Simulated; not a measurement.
# Si: a jump of Fe

How high is the barrier in Si when interstitial Fe hops to an equivalent place? Supercell of 16 sites with charge +1; relaxed ends, then a climbing-image band.

Computed with an electronic-structure code (DFT PBEsol, scalar-relativistic, plane waves, PAW, unless a step's input says otherwise).

### Step 1. The system as given

The structure is cubic, space group Fd-3m (No. 227). Conventional cell: a = 5.444 Å, b = 5.444 Å, c = 5.444 Å, α = 90.00°, β = 90.00°, γ = 90.00°. Around Si (site symmetry -43m) lie 4 Si at 2.36 Å.

Coordinates:

```xyz
2
Lattice="0.0000 2.7219 2.7219 2.7219 0.0000 2.7219 2.7219 2.7219 0.0000" Properties=species:S:1:pos:R:3 pbc="T T T"
Si    4.0828    4.0828    4.0828
Si    2.7219    2.7219    2.7219
```

The structure comes from the Materials Project (structure only).

### Step 2. Quick check of gap, pressure and forces

File input.yaml:

```yaml
crystal:
  lattice:
    - [0.0, 2.72185119, 2.72185119]
    - [2.72185119, 0.0, 2.72185119]
    - [2.72185119, 2.72185119, 0.0]
  atoms:
    - { symbol: Si, position: [0.75, 0.75, 0.75] }
    - { symbol: Si, position: [0.5, 0.5, 0.5] }
basis:
  ecutwfc: 420
kpoints:
  mp_grid: { grid: [6, 6, 6] }
hamiltonian:
  xc: pbesol
scf:
  occupations: { method: gaussian, width: 0.1 }
output:
  forces: true
  stress: true
  eigenvalues: true
```

Launch:

```bash
dft run input.yaml --threads 4 --pin off --max-ram 10240MiB --backend cpu --events-out ev --progress --plain --runs-dir out
```

Standard output, shortened:

```text
Warning: RAYON_NUM_THREADS=4 ignored (pool sized by the plan → 4); use --threads N
[...]
Pseudopotentials: kind: paw
Pseudopotential: Si, paw, valence charge 4, recommended cutoff 420 eV (normal), Si.paw
Functional definition: PBEsol
[...]
Crystal: 2 atoms, lattice volume = 40.330 Å³
Basis set: ecut = 420 eV, 749 PW (Γ), exchange–correlation on 54×54×54 points (8 copies of the dense FFT grid, shifted against one another)
Bands: 8, of which v1, the nominal top of the filled ones, is band 4 counted from 1 (3 counted from 0)
Symmetry: 48 space group operations
Space group: Fd-3m (ITA 227), of the structure as read, at distance tolerance 3.4e-5 Å
k-points: 16 of 216
[...]
SCF converged after 6 iterations
Free energy (F): -1242.959083 eV
[...]
E sigma→0 (E₀):  -1242.959083 eV
Entropy (-TS):   -0.000000 eV (-0.000 meV/atom)
Fermi energy:    6.410417 eV
[...]
--- Forces (eV/Å), atoms counted from 1 ---
  atom   1  Si    -0.00000000    -0.00000000    -0.00000000
  atom   2  Si    -0.00000000     0.00000000    -0.00000000
[...]
--- Stress (GPa, compression-positive) ---
       -0.441901      -0.000000      -0.000000
       -0.000000      -0.441901       0.000000
       -0.000000      -0.000000      -0.441901
  P = ⅓ Tr σ = -0.4419 GPa (-4.419 kbar)
--- Band table (eV; the first three rows and the last of 16) ---
  k-point 0: bands = ["-5.8255", "6.1153", "6.1153", "6.1153", "8.6284", "8.6284", "8.6284", "9.3443"]
[...]
```

Run time: 0.37 s. Hardware: 4 threads of AMD EPYC 7B13 (Zen 3), shared host; peak memory 0.32 GiB.

From the probe: pressure -0.4 GPa, largest force 0.00 eV/Å, gap on this mesh 0.60 eV. The gap decides the next run's mesh: 8×8×8 points and a smearing of 0.02 eV.

### Step 3. Relaxing cell and atoms

input.yaml, as its differences from that of step 2:

```diff
@@ -11,3 +11,3 @@
 kpoints:
-  mp_grid: { grid: [6, 6, 6] }
+  mp_grid: { grid: [8, 8, 8] }
 hamiltonian:
@@ -15,3 +15,3 @@
 scf:
-  occupations: { method: gaussian, width: 0.1 }
+  occupations: { method: gaussian, width: 0.02 }
 output:
@@ -20 +20,10 @@
   eigenvalues: true
+  write_density: true
+  write_potential: true
+  elf: true
+  volumetric_format: npy
+relax:
+  adjacent_minimum: "off"
+  f_tol: 0.005
+  max_steps: 80
+  cell: { stress_tol: 0.05 }
```

Launch:

```bash
dft run input.yaml --threads 4 --pin off --max-ram 10240MiB --backend cpu --events-out ev --progress --plain --runs-dir out
```

Standard output:

```text
Warning: RAYON_NUM_THREADS=4 ignored (pool sized by the plan → 4); use --threads N
Engine: dft, x86_64-unknown-linux-gnu
[... 3 set-up lines as earlier in the session ...]
  exchange = pbesol_x
  correlation = pbesol_c
Crystal: 2 atoms, lattice volume = 40.330 Å³
Basis set: ecut = 420 eV, 749 PW (Γ), exchange–correlation on 54×54×54 points (8 copies of the dense FFT grid, shifted against one another)
Bands: 8, of which v1, the nominal top of the filled ones, is band 4 counted from 1 (3 counted from 0)
[... 2 set-up lines as earlier in the session ...]
k-points: 29 of 512
Non-local potential: Si, projectors of the file, l = 0: 2, l = 1: 2, l = 2: 2
PAW form: soft (Blöchl's): semilocal exchange-correlation on the pseudo side does not see the compensation charge
PAW frozen core: Si, regenerated for the run's functional, and the local potential with it (the file was generated under x = pbe(κ = 0.804, μ = 0.2195149727645171), c = pbe(β = 0.06672455060314922))
PAW one-centre angular grid: Si, 110 points (default); XC on 64 Gauss nodes
Initial density: superposition of atomic densities (neutral atoms: chi_scale 0, normalization atom), corrected by the library's trained network
Initial wavefunctions: pseudopotential atomic-orbital guess
Functional: x = pbesol(κ = 0.804, μ = 0.12345679012345678), c = pbesol(β = 0.046)
SCF iter   1: F=—  HF=-1242.980950 eV  |F-HF|=—  |Δ(HF+E_count)|=         —  Δρ=2.87e-3  dr2=3.78e-3  ethr=1.77e-3  ⟨swp⟩=6.1  Hψ=2110  notcnv=0
preconditioner: auto → none  [insulator: Δε(μ)=0.497 eV  Ē_g=9.392 eV  σ=0.020 eV  W_gap=1.00  n_scr=8 (ndim 8)  ℏωp=16.5 eV  f_vac=0.000  D(μ)=0.00/eV (n_scr^D=0)  ε∞_Penn≈4.1]
SCF iter   2: F=—  HF=-1242.980526 eV  |F-HF|=—  |Δ(HF+E_count)|=   4.24e-4  Δρ=1.09e-3  dr2=4.53e-4  ethr=4.72e-5  ⟨swp⟩=2.5  Hψ=595  notcnv=0
SCF iter   3: F=—  HF=-1242.980505 eV  |F-HF|=—  |Δ(HF+E_count)|=   2.08e-5  Δρ=1.78e-4  dr2=7.82e-6  ethr=5.66e-6  ⟨swp⟩=2.0  Hψ=348  notcnv=0
SCF iter   4: F=—  HF=-1242.980501 eV  |F-HF|=—  |Δ(HF+E_count)|=   3.43e-6  Δρ=1.69e-5  dr2=8.77e-8  ethr=9.77e-8  ⟨swp⟩=2.0  Hψ=328  notcnv=0
iter 5 did not close the SCF: its close was put off for the readings that it lacked (scf_convergence_deferred on its scf_iter line)
SCF iter   5: F=-1242.980501 eV  HF=-1242.980501 eV  |F-HF|=5.43e-10  |Δ(HF+E_count)|=   1.46e-8  Δρ=4.71e-6  dr2=4.98e-9  ethr=1.10e-9  ⟨swp⟩=1.9  Hψ=312  notcnv=0
SCF iter   6: F=-1242.980501 eV  HF=-1242.980501 eV  |F-HF|=1.89e-11  |Δ(HF+E_count)|=   1.03e-9  Δρ=4.57e-7  dr2=5.63e-11  ethr=6.23e-11  ⟨swp⟩=4.8  Hψ=1083  notcnv=0
SCF 1 converged in 6 iterations: F = -1242.980501 eV  dr2 = 5.63e-11
relax step   1: F+E_penalty+E_count = -1242.98050141 eV  Δ(F+E_penalty+E_count) = +0.000e0 eV  max|allowed force component| = 1.330e-17 eV/Å  Δτ_max = 0.0000 Å  P = -0.506 GPa  Ω = 40.330 Å³  (6 SCF iters, dr2 threshold 1.00e-7 eV, accepted)
Crystal: 2 atoms, lattice volume = 40.161 Å³
Initial density: handed on by an earlier stage of this run
Initial wavefunctions: those handed on with the density
iter 1 solved again at ethr=4.12e-7 eV; its pass at ethr=3.10e-3 eV (dr2=3.30e-5 eV) is discarded
SCF iter   1: F=—  HF=-1242.980878 eV  |F-HF|=—  |Δ(HF+E_count)|=         —  Δρ=2.45e-4  dr2=3.42e-5  ethr=4.12e-7  ⟨swp⟩=2.0  Hψ=2105  notcnv=0
preconditioner: auto → none  [insulator: Δε(μ)=0.515 eV  Ē_g=9.420 eV  σ=0.020 eV  W_gap=1.00  n_scr=8 (ndim 8)  ℏωp=16.6 eV  f_vac=0.000  D(μ)=0.00/eV (n_scr^D=0)  ε∞_Penn≈4.1]
SCF iter   2: F=—  HF=-1242.980860 eV  |F-HF|=—  |Δ(HF+E_count)|=   1.75e-5  Δρ=9.22e-5  dr2=4.27e-6  ethr=4.12e-7  ⟨swp⟩=1.6  Hψ=287  notcnv=0
SCF iter   3: F=-1242.980859 eV  HF=-1242.980859 eV  |F-HF|=5.16e-9  |Δ(HF+E_count)|=   1.22e-6  Δρ=1.06e-5  dr2=3.24e-8  ethr=2.50e-9  ⟨swp⟩=6.6  Hψ=1409  notcnv=0
SCF 2 converged in 3 iterations: F = -1242.980859 eV  dr2 = 3.24e-8
relax step   2: F+E_penalty+E_count = -1242.98085909 eV  Δ(F+E_penalty+E_count) = -3.577e-4 eV  max|allowed force component| = 6.476e-17 eV/Å  Δτ_max = 0.0000 Å  P = -0.118 GPa  Ω = 40.161 Å³  energy of the carried Pulay correction = +2.954e-5 eV  (3 SCF iters, dr2 threshold 2.00e-7 eV, accepted)
Crystal: 2 atoms, lattice volume = 40.111 Å³
iter 1 solved again at ethr=3.95e-8 eV; its pass at ethr=3.10e-3 eV (dr2=3.16e-6 eV) is discarded
SCF iter   1: F=—  HF=-1242.980894 eV  |F-HF|=—  |Δ(HF+E_count)|=         —  Δρ=7.71e-5  dr2=3.27e-6  ethr=3.95e-8  ⟨swp⟩=2.0  Hψ=2094  notcnv=0
preconditioner: auto → none  [insulator: Δε(μ)=0.511 eV  Ē_g=9.425 eV  σ=0.020 eV  W_gap=1.00  n_scr=8 (ndim 8)  ℏωp=16.6 eV  f_vac=0.000  D(μ)=0.00/eV (n_scr^D=0)  ε∞_Penn≈4.1]
SCF iter   2: F=—  HF=-1242.980887 eV  |F-HF|=—  |Δ(HF+E_count)|=   7.31e-6  Δρ=3.06e-5  dr2=4.48e-7  ethr=3.95e-8  ⟨swp⟩=1.5  Hψ=275  notcnv=0
SCF iter   3: F=-1242.980887 eV  HF=-1242.980887 eV  |F-HF|=1.45e-9  |Δ(HF+E_count)|=   9.41e-8  Δρ=3.87e-6  dr2=4.17e-9  ethr=4.35e-10  ⟨swp⟩=5.9  Hψ=1216  notcnv=0
SCF 3 converged in 3 iterations: F = -1242.980887 eV  dr2 = 4.17e-9
relax step   3: F+E_penalty+E_count = -1242.98088670 eV  Δ(F+E_penalty+E_count) = -2.762e-5 eV  max|allowed force component| = 4.279e-17 eV/Å  Δτ_max = 0.0000 Å  P = +0.001 GPa  Ω = 40.111 Å³  energy of the carried Pulay correction = +3.850e-5 eV  (3 SCF iters, dr2 threshold 3.48e-8 eV, accepted)
Initial wavefunctions: pseudopotential atomic-orbital guess (no wavefunctions were taken with the density)
iter 1 solved again at ethr=8.87e-8 eV; its pass at ethr=3.10e-3 eV (dr2=7.10e-6 eV) is discarded
SCF iter   1: F=—  HF=-1242.980851 eV  |F-HF|=—  |Δ(HF+E_count)|=         —  Δρ=5.97e-6  dr2=5.04e-9  ethr=8.87e-8  ⟨swp⟩=3.0  Hψ=2827  notcnv=0
preconditioner: auto → none  [insulator: Δε(μ)=0.510 eV  Ē_g=9.425 eV  σ=0.020 eV  W_gap=1.00  n_scr=8 (ndim 8)  ℏωp=16.6 eV  f_vac=0.000  D(μ)=0.00/eV (n_scr^D=0)  ε∞_Penn≈4.1]
SCF iter   2: F=—  HF=-1242.980843 eV  |F-HF|=—  |Δ(HF+E_count)|=   7.41e-6  Δρ=2.95e-6  dr2=1.25e-9  ethr=6.29e-11  ⟨swp⟩=2.2  Hψ=344  notcnv=0
SCF iter   3: F=-1242.980843 eV  HF=-1242.980843 eV  |F-HF|=3.41e-12  |Δ(HF+E_count)|=   2.44e-9  Δρ=1.29e-7  dr2=4.83e-12  ethr=1.00e-12  ⟨swp⟩=4.3  Hψ=1080  notcnv=0
SCF 4 converged in 3 iterations: F = -1242.980843 eV  dr2 = 4.83e-12
relax step   4: F+E_penalty+E_count = -1242.98084310 eV  Δ(F+E_penalty+E_count) = +4.361e-5 eV  max|allowed force component| = 6.014e-17 eV/Å  Δτ_max = 0.0000 Å  P = -0.001 GPa  Ω = 40.111 Å³  stress off target by 9.74e-4 GPa  SCF on the basis re-selected at this cell (its energy is not comparable with the rows above)  (3 SCF iters)
basis re-selected at this cell: Δ(F+E_penalty+E_count) = +4.361e-5 eV, ΔP = -0.002 GPa vs the last step (what re-selecting the basis moved, of the pressure what is left beyond the Pulay correction that the steps carried, after the strain that the cell walked since its last selection, with what the two solves' SCF thresholds leave and, on support functions, any second-order correction that the steps lacked; it is no measure of the basis error at this ecutwfc). This SCF's stress stands 9.74e-4 GPa from its target on what of the cell is left free (relax.cell.stress_tol is 5.00e-2 GPa) and its largest allowed force component is 6.01e-17 eV/Å (relax.f_tol is 5.00e-3 eV/Å): within both
SCF converged after 3 iterations
Free energy (F): -1242.980843 eV
Harris-Foulkes:  -1242.980843 eV  (|F-HF|=3.41e-12)
Internal energy: -1242.980843 eV  (E = F + TS)
E sigma→0 (E₀):  -1242.980843 eV
Fermi energy:    6.420048 eV
--- Per-component energies (eV) ---
  E_band       = 8.680265
  E_kinetic    = 80.539835
  E_local      = -54.725438  (includes V_loc(G=0)·N_el)
  E_nonlocal   = 52.099476
  E_hartree    = 14.663447
  E_xc         = -109.326821
  E_vxc        = -93.621449  (∫ρ·V_xc dr)
  E_paw        = -997.894479  (= ΣΔE_a)
  E_vpaw       = -4.939052  (= ΣTr[D̂ρ^β])
  E_aug_tail   = 0.000012  (compensation charges beyond the density's cutoff)
  E_ewald      = -228.399997
  E_core_change = 0.063121  (= ΣΔE_core)
  E_smearing   = -0.000000  (= −TS)
  E_closure    = -0.000000  (closes the sum)
  Σ components = -1242.980843   (vs F -1242.980843, Δ=0.00e0)
--- Forces (eV/Å), atoms counted from 1 ---
  atom   1  Si    -0.00000000     0.00000000     0.00000000
  atom   2  Si     0.00000000     0.00000000    -0.00000000
  max |Σ_I F_I| component: 5.90e-17 eV/Å
--- Stress (GPa, compression-positive) ---
       -0.000974      -0.000000      -0.000000
       -0.000000      -0.000974      -0.000000
       -0.000000      -0.000000      -0.000974
  P = ⅓ Tr σ = -0.0010 GPa (-0.010 kbar)
--- Band table (eV; the first three rows and the last of 29) ---
  k-point 0: bands = ["-5.8112", "6.1653", "6.1653", "6.1653", "8.6838", "8.6838", "8.6838", "9.4561"]
  k-point 1: bands = ["-5.6067", "4.5530", "5.8735", "5.8735", "8.6045", "9.1106", "9.1106", "10.8091"]
  k-point 2: bands = ["-5.0095", "2.2171", "5.4014", "5.4014", "8.1181", "9.6238", "9.6238", "12.9904"]
  k-point 28: bands = ["-1.4895", "-1.4895", "2.2683", "2.2683", "10.3403", "10.3403", "11.1030", "11.1030"]
--- Relaxed structure (3 steps of the walk, 3 accepted, 1 SCFs on fresh bases) ---
  F+E_penalty+E_count = -1242.98084310 eV   max|allowed force component| = 6.014e-17 eV/Å   (the final SCF, on the basis selected at the relaxed cell)
  cell:  # Å, volume = 40.1106 Å³
    - [-1.4012273090462871e-34, 2.716917102351711, 2.716917102351711]
    - [2.716917102351711, -1.019074406579118e-34, 2.716917102351711]
    - [2.716917102351711, 2.716917102351711, -7.643058049343385e-35]
  atoms:
    - { symbol: Si, position: [0.75, 0.75, 0.75] }
    - { symbol: Si, position: [0.5, 0.5, 0.5] }
```

It took 1.1 s on 4 threads of AMD EPYC 7B13 (Zen 3), shared host; peak memory 0.35 GiB.

Step by step:

```csv
step,E - E(step 1) (eV/cell),largest force component (eV/Å),pressure (GPa),volume (Å³)
1,0.0000,0.0000,-0.51,40.33
2,-0.0004,0.0000,-0.12,40.16
3,-0.0004,0.0000,0.00,40.11
4,-0.0003,0.0000,0.00,40.11
```

Step 1 is the start. Step 4 repeats the geometry before it on a plane-wave basis chosen anew for that cell, so its energy need not be comparable with the rows above.

Lengths and angles in the start's conventional setting:

|  | before | after | change |
| --- | --- | --- | --- |
| a (Å) | 5.444 | 5.434 | -0.2 % |
| b (Å) | 5.444 | 5.434 | -0.2 % |
| c (Å) | 5.444 | 5.434 | -0.2 % |
| volume (Å³/atom) | 20.16 | 20.06 | -0.5 % |
| shortest distance (Å) | 2.357 | 2.353 | -0.2 % |
| space group (0.01 Å) | Fd-3m | Fd-3m | same |

Forces and stress were held to the start's 48 operations: a distortion of lower symmetry was not tested.

Axes a, b and c in the maps are those of this run's conventional cell (a, b, c = 5.434, 5.434, 5.434 Å).

Density in a lattice plane of the grid's cell (edges 5.43 and 5.43 Å, at 0.000 of the third edge), which holds Si.

Ten even steps from '0' (0.02 e/Å³) to '9' (0.39 e/Å³):
```
000012368974247986321000
000012368998789986321000
001122357899999875322110
222223345666666654332222
333333333433333433333433
666654332222222223345666
999875322110001122357899
789986321000000012368998
247986321000000012368974
025886321000000012368852
247986321000000012368974
789986321000000012368998
999875322110001122357899
666654332222222223345666
333433333433333333333433
222223345666666654332222
001122357899999875322110
000012368998789986321000
000012368974247986321000
000012368852025886321000
```
Columns run along the first of these edges and rows up along the second, over one cell in 24 and 20 even steps from the bottom left corner. Atoms in the plane (fractional): Si at (0.00, 0.50), Si at (0.50, 1.00).

ELF in the same plane.

Ten even steps from '0' (0.01) to '9' (0.79):
```
000013688743334788631000
000124689975457998642100
111234689998789998643211
333445678988788987654433
566666566666566666566666
788987654433333445678988
789998643211111234689998
457998642100000124689975
335788631000000013688743
643687531000000013578634
334788631000000013688743
457998642100000124689975
789998643211111234689998
788987654433333445678988
566666566666566666566666
333445678988788987654433
111234689998789998643211
000124689975457998642100
000013688743335788631000
000013578634643687531000
```
Columns run along the first of these edges and rows up along the second, over one cell in 24 and 20 even steps from the bottom left corner. Atoms in the plane (fractional): Si at (0.00, 0.50), Si at (0.50, 1.00).

Both are smooth fields of the valence electrons: close to the nuclei they are not physical.

Outside the cores ELF peaks at 0.95 on the Si–Si line, 1.0 Å from Si.

### Step 4. Changed: basis.precision f64, mp_grid.shift [0.5, 0.5, 0.5], eigensolver.kind davidson

File input.yaml:

```yaml
crystal:
  lattice:
    - [0.0, 2.7169171024, 2.7169171024]
    - [2.7169171024, 0.0, 2.7169171024]
    - [2.7169171024, 2.7169171024, 0.0]
  atoms:
    - { symbol: Si, position: [0.75, 0.75, 0.75] }
    - { symbol: Si, position: [0.5, 0.5, 0.5] }
basis:
  ecutwfc: 420
  precision: f64
kpoints:
  mp_grid: { grid: [8, 8, 8], shift: [0.5, 0.5, 0.5] }
hamiltonian:
  xc: pbesol
scf:
  occupations: { method: gaussian, width: 0.02 }
  eigensolver: { kind: davidson }
output:
  forces: true
  eigenvalues: true
  stress: true
```

Launch:

```bash
dft run input.yaml --threads 4 --pin off --max-ram 10240MiB --backend cpu --events-out ev --progress --plain --runs-dir out
```

Standard output, shortened:

```text
Warning: crystal.symmetry: narrowed to the stabiliser of the k-point mesh — unitary ops 48 → 12; excluded 36 operations that carry a point of the 8×8×8 mesh (shift [0.5, 0.5, 0.5]) off the mesh (the run samples exactly the mesh kpoints.mp_grid names, as under crystal.symmetry.detect: [...]
Warning: RAYON_NUM_THREADS=4 ignored (pool sized by the plan → 4); use --threads N
[...]
[... 3 set-up lines as earlier in the session ...]
[...]
Crystal: 2 atoms, lattice volume = 40.111 Å³
[...]
SCF converged after 6 iterations
Free energy (F): -1242.985136 eV
[...]
E sigma→0 (E₀):  -1242.985136 eV
Fermi energy:    6.430964 eV
[...]
--- Forces (eV/Å), atoms counted from 1 ---
  atom   1  Si     0.00233500     0.00233500     0.00233500
  atom   2  Si    -0.00233500    -0.00233500    -0.00233500
[...]
--- Stress (GPa, compression-positive) ---
       -0.008733      -0.033407      -0.033407
       -0.033407      -0.008733      -0.033407
       -0.033407      -0.033407      -0.008733
  P = ⅓ Tr σ = -0.0087 GPa (-0.087 kbar)
--- Band table (eV; the first three rows and the last of 60) ---
  k-point 0: bands = ["-5.7614", "5.6261", "6.0778", "6.0778", "8.7396", "8.8079", "8.8079"]
[...]
```

Wall time 0.52 s (4 threads of AMD EPYC 7B13 (Zen 3), shared host); peak memory 0.35 GiB.

| run | ending | energy change | pressure (GPa) | gap (eV) | force (eV/Å) | cycles | time |
| --- | --- | --- | --- | --- | --- | --- | --- |
| step 3 | converged | 0 | 0.0 | 0.51 | 0.00 | - | 1.1 s |
| variant | converged | -2.1 meV/atom | 0.0 | 0.71 | 0.00 | 6 | 0.52 s |

Changing the arithmetic precision, k-point mesh and solver moves the energy by -2.1 meV/atom, and the gap on the mesh goes from 0.51 to 0.71 eV. The energy is not variational in the mesh, so the sign tells nothing. Of the settings changed, the mesh is the one that moves energies this far. A gap read on a mesh depends on which points the mesh holds, and a coarse mesh shifts the density too.

[end of part 1 of 4]
